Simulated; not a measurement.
# VMoS5: what a guessed cell relaxes into, part 3 of 4

Where does this trial cell of VMoS5 go when cell and atoms are let free?

DFT PBE, scalar-relativistic, plane waves, PAW.

## 4. Another rough relaxation

The end of the coarse run is made exact in the group found at a tolerance of 0.06 Å and reduced to its primitive cell.

The input, input.yaml:

```yaml
crystal:
  lattice:
    - [3.558714359, 0.0, 0.0]
    - [0.0, 3.558714359, 0.0]
    - [0.0, 0.0, 11.0003578688]
  atoms:
    - { symbol: V, position: [0.5, 0.5, 0.0], spin: -2.59 }
    - { symbol: Mo, position: [0.0, 0.0, 0.5], spin: -0.22 }
    - { symbol: S, position: [0.0, 0.5, 0.3404884203] }
    - { symbol: S, position: [0.0, 0.5, 0.6595115797] }
    - { symbol: S, position: [0.5, 0.0, 0.3404884203] }
    - { symbol: S, position: [0.5, 0.0, 0.6595115797] }
    - { symbol: S, position: [0.0, 0.0, 0.0] }
basis:
  ecutwfc: 420
kpoints:
  mp_grid: { grid: [6, 6, 2] }
hamiltonian:
  xc: pbe
scf:
  occupations: { method: gaussian, width: 0.1 }
  lower_state_search: "off"
output:
  forces: true
  stress: true
  eigenvalues: true
  populations: true
magnetization:
  spin_polarized: true
relax:
  adjacent_minimum: "off"
  f_tol: 0.04
  max_steps: 70
  cell: { stress_tol: 0.4 }
```

Run with:

```bash
$ dft run input.yaml --threads 1 --pin off --max-ram 2560MiB --backend cpu --events-out ev --progress --plain --runs-dir out
```

Standard output, cut to the lines that bear on the results:

```text
[...]
relax step   4: F+E_penalty+E_count = -12378.21761802 eV  Δ(F+E_penalty+E_count) = -3.926e-4 eV  max|allowed force component| = 5.504e-3 eV/Å  Δτ_max = 0.0000 Å  P = +0.103 GPa  Ω = 143.070 Å³  stress off target by 1.14e-1 GPa  SCF on the basis re-selected at this cell (its energy is not [...]
SCF converged after 8 iterations
Magnetization: -2.9841 μB (27.0080 up, 29.9920 down)
[...]
    - { symbol: S, position: [2.712458231348394e-32, 3.0538409231534422e-34, 0.0] }
--- Löwdin populations: 7 sites ---
  site symbol       q [e]    m [muB]
     0      V     12.1964    -3.0698
     1     Mo     13.7071    -0.0524
     2      S      5.9868    -0.0026
     3      S      5.9868    -0.0026
     4      S      5.9868    -0.0026
     5      S      5.9868    -0.0026
     6      S      6.6655     0.1856
  spilling = 0.008490 (of n_electrons = 57.000000)
```

It took 60 s on 1 thread of AMD EPYC 7B13 (Zen 3), shared host; peak memory 0.58 GiB.

By site:

| atom | moment in the atom's sphere (μB) | Löwdin electrons |
| --- | --- | --- |
| V1 | -2.45 | 12.20 |
| Mo2 | -0.04 | 13.71 |
| S3 | 0.00 | 5.99 |
| S4 | 0.00 | 5.99 |
| S5 | 0.00 | 5.99 |
| S6 | 0.00 | 5.99 |
| S7 | 0.11 | 6.67 |

The Löwdin counts miss 0.48 of the 57 electrons, which the atomic orbitals do not span, so they are no charges.

## 5. Full relaxation

The end of the coarse run is made exact in the group found at a tolerance of 0.06 Å and reduced to its primitive cell.

The input, input.yaml:

```yaml
crystal:
  lattice:
    - [3.5875789876, 0.0, 0.0]
    - [0.0, 3.5875789876, 0.0]
    - [0.0, 0.0, 11.1159355531]
  atoms:
    - { symbol: V, position: [0.5, 0.5, 0.0], spin: -2.69 }
    - { symbol: Mo, position: [0.0, 0.0, 0.5] }
    - { symbol: S, position: [0.0, 0.5, 0.344880199] }
    - { symbol: S, position: [0.0, 0.5, 0.655119801] }
    - { symbol: S, position: [0.5, 0.0, 0.344880199] }
    - { symbol: S, position: [0.5, 0.0, 0.655119801] }
    - { symbol: S, position: [0.0, 0.0, 0.0] }
basis:
  ecutwfc: 420
kpoints:
  mp_grid: { grid: [10, 10, 4] }
hamiltonian:
  xc: pbe
scf:
  occupations: { method: gaussian, width: 0.1 }
output:
  forces: true
  stress: true
  eigenvalues: true
  populations: true
magnetization:
  spin_polarized: true
relax:
  adjacent_minimum: "off"
  f_tol: 0.01
  max_steps: 80
  cell: { stress_tol: 0.05 }
```

Run with:

```bash
$ dft run input.yaml --threads 1 --pin off --max-ram 2560MiB --backend cpu --events-out ev --progress --plain --runs-dir out
```

Standard output:

```text
Warning: RAYON_NUM_THREADS=1 ignored (pool sized by the plan → 1); use --threads N
[... 10 set-up lines as earlier in the session ...]
Crystal: 7 atoms, lattice volume = 143.070 Å³
Basis set: ecut = 420 eV, 2793 PW (Γ), exchange–correlation on 48×48×150 points (8 copies of the dense FFT grid, shifted against one another)
Bands: 37, of which v1, the nominal top of the filled ones, is band 29 counted from 1 (28 counted from 0)
[... 1 set-up line as earlier in the session ...]
Space group: P4/mmm (ITA 123), of the structure as read, at distance tolerance 5.2e-5 Å
Magnetic group: BNS 123.339 (UNI 999), of the structure as read, at distance tolerance 5.2e-5 Å
k-points: 63 of 400
[... 7 set-up lines as earlier in the session ...]
Starting moments: Σ|m| = 2.69 μB on 1 of 7 sites
[... 2 set-up lines as earlier in the session ...]
SCF iter   1: F=—  HF=-12381.281863 eV  |F-HF|=—  |Δ(HF+E_count)|=         —  Δρ=8.46e-2 (↑5.21e-2 ↓8.46e-2)  dr2=1.12e2  dr2_m=8.53e-1  M=-3.716 μB ∫|m|=3.763 μB  β_m=0.30  ethr=3.10e-3  ⟨swp⟩=6.2  Hψ=19088  notcnv=0
Mixer restart at iter 1: flushing history
preconditioner: auto → Kerker (q_TF=auto, 2.340 Å⁻¹)  [metal: Δε(μ)=0.027 eV  Ē_g=7.912 eV  σ=0.100 eV  W_gap=0.15  n_scr=28 (ndim 8)  ℏωp=19.9 eV  f_vac=0.000  D(μ)=5.29/eV (n_scr^D=48)]
spin=Collinear: Kerker preconditioning applied to the charge; magnetization (m = ρ↑ − ρ↓) channel mixes plain (no charge-response kernel on spin).
SCF iter   2: F=—  HF=-12379.376594 eV  |F-HF|=—  |Δ(HF+E_count)|=    1.91e0  Δρ=3.10e-2 (↑1.98e-2 ↓3.10e-2)  dr2=2.23e1  dr2_m=1.62e-1  M=-3.563 μB ∫|m|=3.586 μB  β_m=0.37  ethr=3.10e-3  ⟨swp⟩=3.1  Hψ=10782  notcnv=0  defer=249
SCF iter   3: F=—  HF=-12378.892508 eV  |F-HF|=—  |Δ(HF+E_count)|=   4.84e-1  Δρ=1.49e-2 (↑1.24e-2 ↓1.49e-2)  dr2=5.52e0  dr2_m=3.14e-2  M=-3.415 μB ∫|m|=3.507 μB  β_m=0.68  ethr=3.10e-3  ⟨swp⟩=3.1  Hψ=7904  notcnv=0  defer=219
SCF iter   4: F=—  HF=-12378.708364 eV  |F-HF|=—  |Δ(HF+E_count)|=   1.84e-1  Δρ=2.55e-2 (↑2.14e-2 ↓2.55e-2)  dr2=7.32e0  dr2_m=4.65e-2  M=-3.162 μB ∫|m|=3.386 μB  β_m=0.54  ethr=3.10e-3  ⟨swp⟩=3.0  Hψ=9992  notcnv=0  defer=320
SCF iter   5: F=—  HF=-12378.118937 eV  |F-HF|=—  |Δ(HF+E_count)|=   5.89e-1  Δρ=1.02e-2 (↑6.68e-3 ↓1.02e-2)  dr2=6.49e-1  dr2_m=2.66e-2  M=-3.042 μB ∫|m|=3.337 μB  β_m=0.77  ethr=3.10e-3  ⟨swp⟩=2.9  Hψ=8348  notcnv=0  defer=308
SCF iter   6: F=—  HF=-12378.251839 eV  |F-HF|=—  |Δ(HF+E_count)|=   1.33e-1  Δρ=6.71e-3 (↑6.32e-3 ↓6.71e-3)  dr2=5.53e-1  dr2_m=1.73e-3  M=-2.960 μB ∫|m|=3.247 μB  β_m=0.88  ethr=1.14e-3  ⟨swp⟩=3.1  Hψ=7816  notcnv=0  defer=296
SCF iter   7: F=—  HF=-12378.213199 eV  |F-HF|=—  |Δ(HF+E_count)|=         —  Δρ=2.29e-3 (↑1.61e-3 ↓2.29e-3)  dr2=2.18e-2  dr2_m=8.33e-4  M=-2.973 μB ∫|m|=3.247 μB  β_m=0.88  ethr=9.70e-4  ⟨swp⟩=2.4  Hψ=6835  notcnv=0  defer=187
SCF iter   8: F=—  HF=-12378.211821 eV  |F-HF|=—  |Δ(HF+E_count)|=         —  Δρ=5.04e-4 (↑4.74e-4 ↓5.04e-4)  dr2=1.62e-3  dr2_m=4.01e-5  M=-2.959 μB ∫|m|=3.232 μB  β_m=0.88  ethr=3.82e-5  ⟨swp⟩=2.0  Hψ=6056  notcnv=0  defer=183
SCF iter   9: F=—  HF=-12378.212080 eV  |F-HF|=—  |Δ(HF+E_count)|=   2.58e-4  Δρ=2.91e-4 (↑2.21e-4 ↓2.91e-4)  dr2=9.43e-4  dr2_m=1.02e-5  M=-2.960 μB ∫|m|=3.230 μB  β_m=0.94  ethr=2.83e-6  ⟨swp⟩=2.2  Hψ=6407  notcnv=0  defer=183
SCF iter  10: F=—  HF=-12378.212183 eV  |F-HF|=—  |Δ(HF+E_count)|=   1.04e-4  Δρ=1.32e-4 (↑1.15e-4 ↓1.32e-4)  dr2=4.00e-5  dr2_m=1.22e-5  M=-2.954 μB ∫|m|=3.224 μB  β_m=0.92  ethr=1.65e-6  ⟨swp⟩=1.0  Hψ=4667  notcnv=0  defer=183
SCF iter  11: F=—  HF=-12378.212205 eV  |F-HF|=—  |Δ(HF+E_count)|=   2.18e-5  Δρ=3.58e-5 (↑1.84e-5 ↓3.58e-5)  dr2=6.73e-6  dr2_m=3.19e-7  M=-2.954 μB ∫|m|=3.225 μB  β_m=0.96  ethr=7.02e-8  ⟨swp⟩=2.0  Hψ=7468  notcnv=0  defer=183
SCF iter  12: F=—  HF=-12378.212205 eV  |F-HF|=—  |Δ(HF+E_count)|=   2.92e-7  Δρ=2.99e-5 (↑8.26e-6 ↓2.99e-5)  dr2=1.87e-6  dr2_m=3.86e-7  M=-2.954 μB ∫|m|=3.224 μB  β_m=0.96  ethr=1.18e-8  ⟨swp⟩=2.0  Hψ=6273  notcnv=0  defer=183
SCF iter  13: F=—  HF=-12378.212206 eV  |F-HF|=—  |Δ(HF+E_count)|=   5.19e-7  Δρ=1.71e-5 (↑4.82e-6 ↓1.71e-5)  dr2=6.90e-7  dr2_m=1.19e-7  M=-2.954 μB ∫|m|=3.224 μB  β_m=0.98  ethr=3.28e-9  ⟨swp⟩=1.6  Hψ=4937  notcnv=0  defer=183
SCF iter  14: F=—  HF=-12378.212206 eV  |F-HF|=—  |Δ(HF+E_count)|=   3.38e-8  Δρ=3.26e-6 (↑2.22e-6 ↓3.26e-6)  dr2=4.09e-8  dr2_m=6.18e-9  M=-2.954 μB ∫|m|=3.224 μB  β_m=0.99  ethr=1.21e-9  ⟨swp⟩=2.0  Hψ=5391  notcnv=0  defer=183
SCF iter  15: F=-12378.212206 eV  HF=-12378.212206 eV  |F-HF|=9.79e-9  |Δ(HF+E_count)|=   1.14e-8  Δρ=1.37e-6 (↑7.38e-7 ↓1.37e-6)  dr2=1.13e-8  dr2_m=4.83e-10  M=-2.954 μB ∫|m|=3.225 μB  ethr=7.18e-11  ⟨swp⟩=8.1  Hψ=19865  notcnv=0
SCF 1 converged in 15 iterations: F = -12378.212206 eV  dr2 = 1.13e-8
relax step   1: F+E_penalty+E_count = -12378.21220603 eV  Δ(F+E_penalty+E_count) = +0.000e0 eV  max|allowed force component| = 7.549e-3 eV/Å  Δτ_max = 0.0000 Å  P = +0.377 GPa  Ω = 143.070 Å³  (15 SCF iters, dr2 threshold 1.00e-7 eV, accepted)
[... 20 lines left out ...]
relax step   2: F+E_penalty+E_count = -12378.21374587 eV  Δ(F+E_penalty+E_count) = -1.540e-3 eV  max|allowed force component| = 4.484e-3 eV/Å  Δτ_max = 0.0067 Å  P = +0.147 GPa  Ω = 143.902 Å³  energy of the carried Pulay correction = -8.625e-5 eV  (10 SCF iters, dr2 threshold 7.00e-7 eV, accepted)
[... 15 lines left out ...]
relax step   3: F+E_penalty+E_count = -12378.21388378 eV  Δ(F+E_penalty+E_count) = -1.379e-4 eV  max|allowed force component| = 2.963e-3 eV/Å  Δτ_max = 0.0014 Å  P = -0.015 GPa  Ω = 144.264 Å³  energy of the carried Pulay correction = -1.235e-4 eV  (9 SCF iters, dr2 threshold 9.85e-8 eV, accepted)
[... 17 lines left out ...]
relax step   4: F+E_penalty+E_count = -12378.21401126 eV  Δ(F+E_penalty+E_count) = -1.275e-4 eV  max|allowed force component| = 2.957e-3 eV/Å  Δτ_max = 0.0000 Å  P = -0.015 GPa  Ω = 144.264 Å³  stress off target by 2.42e-2 GPa  SCF on the basis re-selected at this cell (its energy is not comparable with the rows above)  (11 SCF iters)
basis re-selected at this cell: Δ(F+E_penalty+E_count) = -1.275e-4 eV, ΔP = +0.000 GPa vs the last step (what re-selecting the basis moved, of the pressure what is left beyond the Pulay correction that the steps carried, after the strain that the cell walked since its last selection, with what the two solves' SCF thresholds leave and, on support functions, any second-order correction that the steps lacked; it is no measure of the basis error at this ecutwfc). The dense FFT grid was sized anew with the basis: this SCF ran on 25×25×75 points, the steps before it on 24×24×75, so part of this shift can come from that change (see relax.cell in the input reference). This SCF's stress stands 2.42e-2 GPa from its target on what of the cell is left free (relax.cell.stress_tol is 5.00e-2 GPa) and its largest allowed force component is 2.96e-3 eV/Å (relax.f_tol is 1.00e-2 eV/Å): within both
SCF converged after 11 iterations
Magnetization: -2.9570 μB (27.0215 up, 29.9785 down)
Absolute magnetization: 3.2349 μB (∫|ρ↑−ρ↓|, with the PAW one-centre terms)
Spin contamination: 0.0726 ħ² per cell (⟨S²⟩ above its minimum at these occupations)
Per-site moments (μB) at R_I (Å): [(-2.45992825293875, 1.0499051647328226), (-0.026528554662607392, 1.0266671712712494), (-0.0022996787517017116, 1.0266671712712494), (-0.0022996787517017407, 1.0266671712712496), (-0.002299678751702023, 1.0266671712712494), (-0.002299678751702107, 1.0266671712712496), (0.11775467165741141, 1.0499051647328226)]
Free energy (F): -12378.214011 eV
Harris-Foulkes:  -12378.214011 eV  (|F-HF|=1.82e-12)
Internal energy: -12378.188182 eV  (E = F + TS)
E sigma→0 (E₀):  -12378.201097 eV
Entropy (-TS):   -0.025829 eV (-3.690 meV/atom)
Fermi energy:    8.106887 eV
--- Per-component energies (eV) ---
  E_band       = -470.313667
  E_kinetic    = 1305.614120
  E_local      = -4395.197299  (includes V_loc(G=0)·N_el)
  E_nonlocal   = 249.162994
  E_hartree    = 1784.164056
  E_xc         = -795.391244
  E_vxc        = -826.172021  (∫ρ·V_xc dr)
  E_paw        = -7319.163629  (= ΣΔE_a)
  E_vpaw       = -372.049886  (= ΣTr[D̂ρ^β])
  E_aug_tail   = 0.000335  (compensation charges beyond the density's cutoff)
  E_ewald      = -3207.377515
  E_smearing   = -0.025829  (= −TS)
  E_closure    = 0.000000  (closes the sum)
  Σ components = -12378.214011   (vs F -12378.214011, Δ=0.00e0)
--- Forces (eV/Å), atoms counted from 1 ---
  atom   1  V      0.00000000     0.00000000     0.00000000
  atom   2  Mo     0.00000000     0.00000000     0.00000000
  atom   3  S     -0.00000000     0.00000000     0.00295684
  atom   4  S     -0.00000000     0.00000000    -0.00295684
  atom   5  S      0.00000000     0.00000000     0.00295684
  atom   6  S      0.00000000     0.00000000    -0.00295684
  atom   7  S     -0.00000000     0.00000000     0.00000000
  max |Σ_I F_I| component: 6.94e-18 eV/Å
--- Stress (GPa, compression-positive) ---
       -0.010356       0.000000       0.000000
        0.000000      -0.010356       0.000000
        0.000000       0.000000      -0.024248
  P = ⅓ Tr σ = -0.0150 GPa (-0.150 kbar)
--- Band table (eV; the first three rows and the last of 126) ---
  k-point 0 ↑: bands = ["-54.3934", "-53.4265", "-28.4946", "-28.4946", "-27.8492", "-27.7999", "-27.4143", "-27.4143", "-8.3995", "-7.7626", "-5.2113", "-2.5960", "-1.8317", "1.4321", "1.6283", "1.6283", "2.6639", "2.6639", "3.5155", "4.5807", "5.3701", "5.9648", "6.0415", "6.0415", "7.8804", "7.8955", "8.0310", "8.0310", "8.2517", "9.0814", "9.9345", "10.1409", "10.1409", "10.3171", "10.3171", "11.5073", "11.5367"]
[... 3 lines left out ...]
--- Relaxed structure (3 steps of the walk, 3 accepted, 1 SCFs on fresh bases) ---
  F+E_penalty+E_count = -12378.21401126 eV   max|allowed force component| = 2.957e-3 eV/Å   (the final SCF, on the basis selected at the relaxed cell)
  cell:  # Å, volume = 144.2640 Å³
    - [3.599491207686585, -6.605347046230721e-35, 0.0]
    - [-6.605347046230721e-35, 3.599491207686585, 0.0]
    - [0.0, 0.0, 11.134631033099526]
  atoms:
    - { symbol: V, position: [0.5, 0.5, 8.360215326955107e-21] }
    - { symbol: Mo, position: [1.2677880902491425e-34, -4.3138347116227905e-36, 0.5] }
    - { symbol: S, position: [1.6033085678198037e-34, 0.5, 0.3456029854622434] }
    - { symbol: S, position: [2.612266575371579e-35, 0.5, 0.6543970145377567] }
    - { symbol: S, position: [0.5, 3.2593417821149977e-35, 0.3456029854622434] }
    - { symbol: S, position: [0.5, 3.2593417821149977e-35, 0.6543970145377567] }
    - { symbol: S, position: [-3.091581543329667e-35, -7.669039487329405e-36, 8.360215326955107e-21] }
--- Löwdin populations: 7 sites ---
  site symbol       q [e]    m [muB]
     0      V     12.1842    -3.0745
     1     Mo     13.6779    -0.0373
     2      S      5.9989    -0.0015
     3      S      5.9989    -0.0015
     4      S      5.9989    -0.0015
     5      S      5.9989    -0.0015
     6      S      6.6657     0.1964
  spilling = 0.008359 (of n_electrons = 57.000000)
```

It took 2.6 min on 1 thread of AMD EPYC 7B13 (Zen 3), shared host; peak memory 0.82 GiB.

Step by step:

```
step  energy from step 1 (eV/cell)  largest force component (eV/Å)  pressure (GPa)  volume (Å³)
   1                        0.0000                          0.0075            0.38       143.07
   2                       -0.0015                          0.0045            0.15       143.90
   3                       -0.0017                          0.0030           -0.02       144.26
   4                       -0.0018                          0.0030           -0.01       144.26
```

Step 1 is the start. Step 4 repeats the geometry before it on a plane-wave basis chosen anew for that cell, so its energy need not be comparable with the rows above.

|  | before | after | change |
| --- | --- | --- | --- |
| a (Å) | 3.588 | 3.599 | +0.3 % |
| b (Å) | 3.588 | 3.599 | +0.3 % |
| c (Å) | 11.116 | 11.135 | +0.2 % |
| volume (Å³/atom) | 20.44 | 20.61 | +0.8 % |
| shortest distance (Å) | 2.488 | 2.489 | 0.0 % |
| space group (0.01 Å) | P4/mmm | P4/mmm | same |

The run keeps the 16 symmetry operations of the start, so it could not have lowered the symmetry.

Per atom:

| atom | moment in the atom's sphere (μB) | Löwdin electrons |
| --- | --- | --- |
| V1 | -2.46 | 12.18 |
| Mo2 | -0.03 | 13.68 |
| S3 | 0.00 | 6.00 |
| S4 | 0.00 | 6.00 |
| S5 | 0.00 | 6.00 |
| S6 | 0.00 | 6.00 |
| S7 | 0.12 | 6.67 |

The Löwdin counts miss 0.48 of the 57 electrons, which the atomic orbitals do not span, so they are no charges.

(Continued in part 4 of 4.)
